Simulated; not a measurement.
A run of the program is set up as follows.

File input.yaml:

```yaml
crystal:
  lattice:
    - [2.777414796, 0.0, 0.0]
    - [-1.388707398, 2.4053117702, 0.0]
    - [0.0, 0.0, 4.463707]
  atoms:
    - { symbol: Ru, position: [0.3333333333, 0.6666666667, 0.5] }
    - { symbol: Mo, position: [0.6666666667, 0.3333333333, 0.0] }
hamiltonian:
  xc: pbesol
  pseudopotentials: { kind: paw }
kpoints:
  mp_grid: { grid: [10, 10, 6] }
scf:
  occupations: { method: fermi_dirac, width: 0.05 }
phonons:
  method: dfpt
  qmesh: [2, 2, 2]
  temperatures: { t_max: 1000, t_step: 100 }
  qpath:
    path:
      - [[0.0, 0.0, 0.0], [0.5, 0.0, 0.0], [0.3333333333, 0.3333333333, 0.0], [0.0, 0.0, 0.0], [0.0, 0.0, 0.5], [0.5, 0.0, 0.5], [0.3333333333, 0.3333333333, 0.5], [0.0, 0.0, 0.5]]
      - [[0.5, 0.0, 0.5], [0.5, 0.0, 0.0]]
      - [[0.3333333333, 0.3333333333, 0.0], [0.3333333333, 0.3333333333, 0.5]]
    npoints: 8
```

Potentials or basis: built-in PAW.

Run with:

```console
$ dft run input.yaml --threads 2 --pin off --max-ram 5632MiB --backend cpu --events-out ev --progress --plain --runs-dir out
```

**Question.** What does it give for the highest phonon frequency?

**Answer.** 246 cm⁻¹.

**Question.** Estimate the band gap on the k mesh.

**Answer.** None (metal or under the smearing width).

Phonon frequencies in cm⁻¹ (negative: imaginary):
| q point | frequencies |
| --- | --- |
| (0.000, 0.000, 0.000) | 0 0 0 105 105 121 |
| (0.000, 0.000, -0.500) | 81 81 97 97 164 210 |
| (0.000, -0.500, 0.000) | 62 107 109 128 175 246 |
| (0.000, -0.500, -0.500) | 12 109 112 116 139 224 |

Caveat: the q mesh is small, so phonon branches between its points and thermal values are rough.

Cost: the PBEsol phonon run behind this took 79 s of wall time on 2 threads of Intel Xeon Platinum 8488C (Sapphire Rapids), with a peak memory of 0.62 GiB. The host was shared, and the program was a development build.
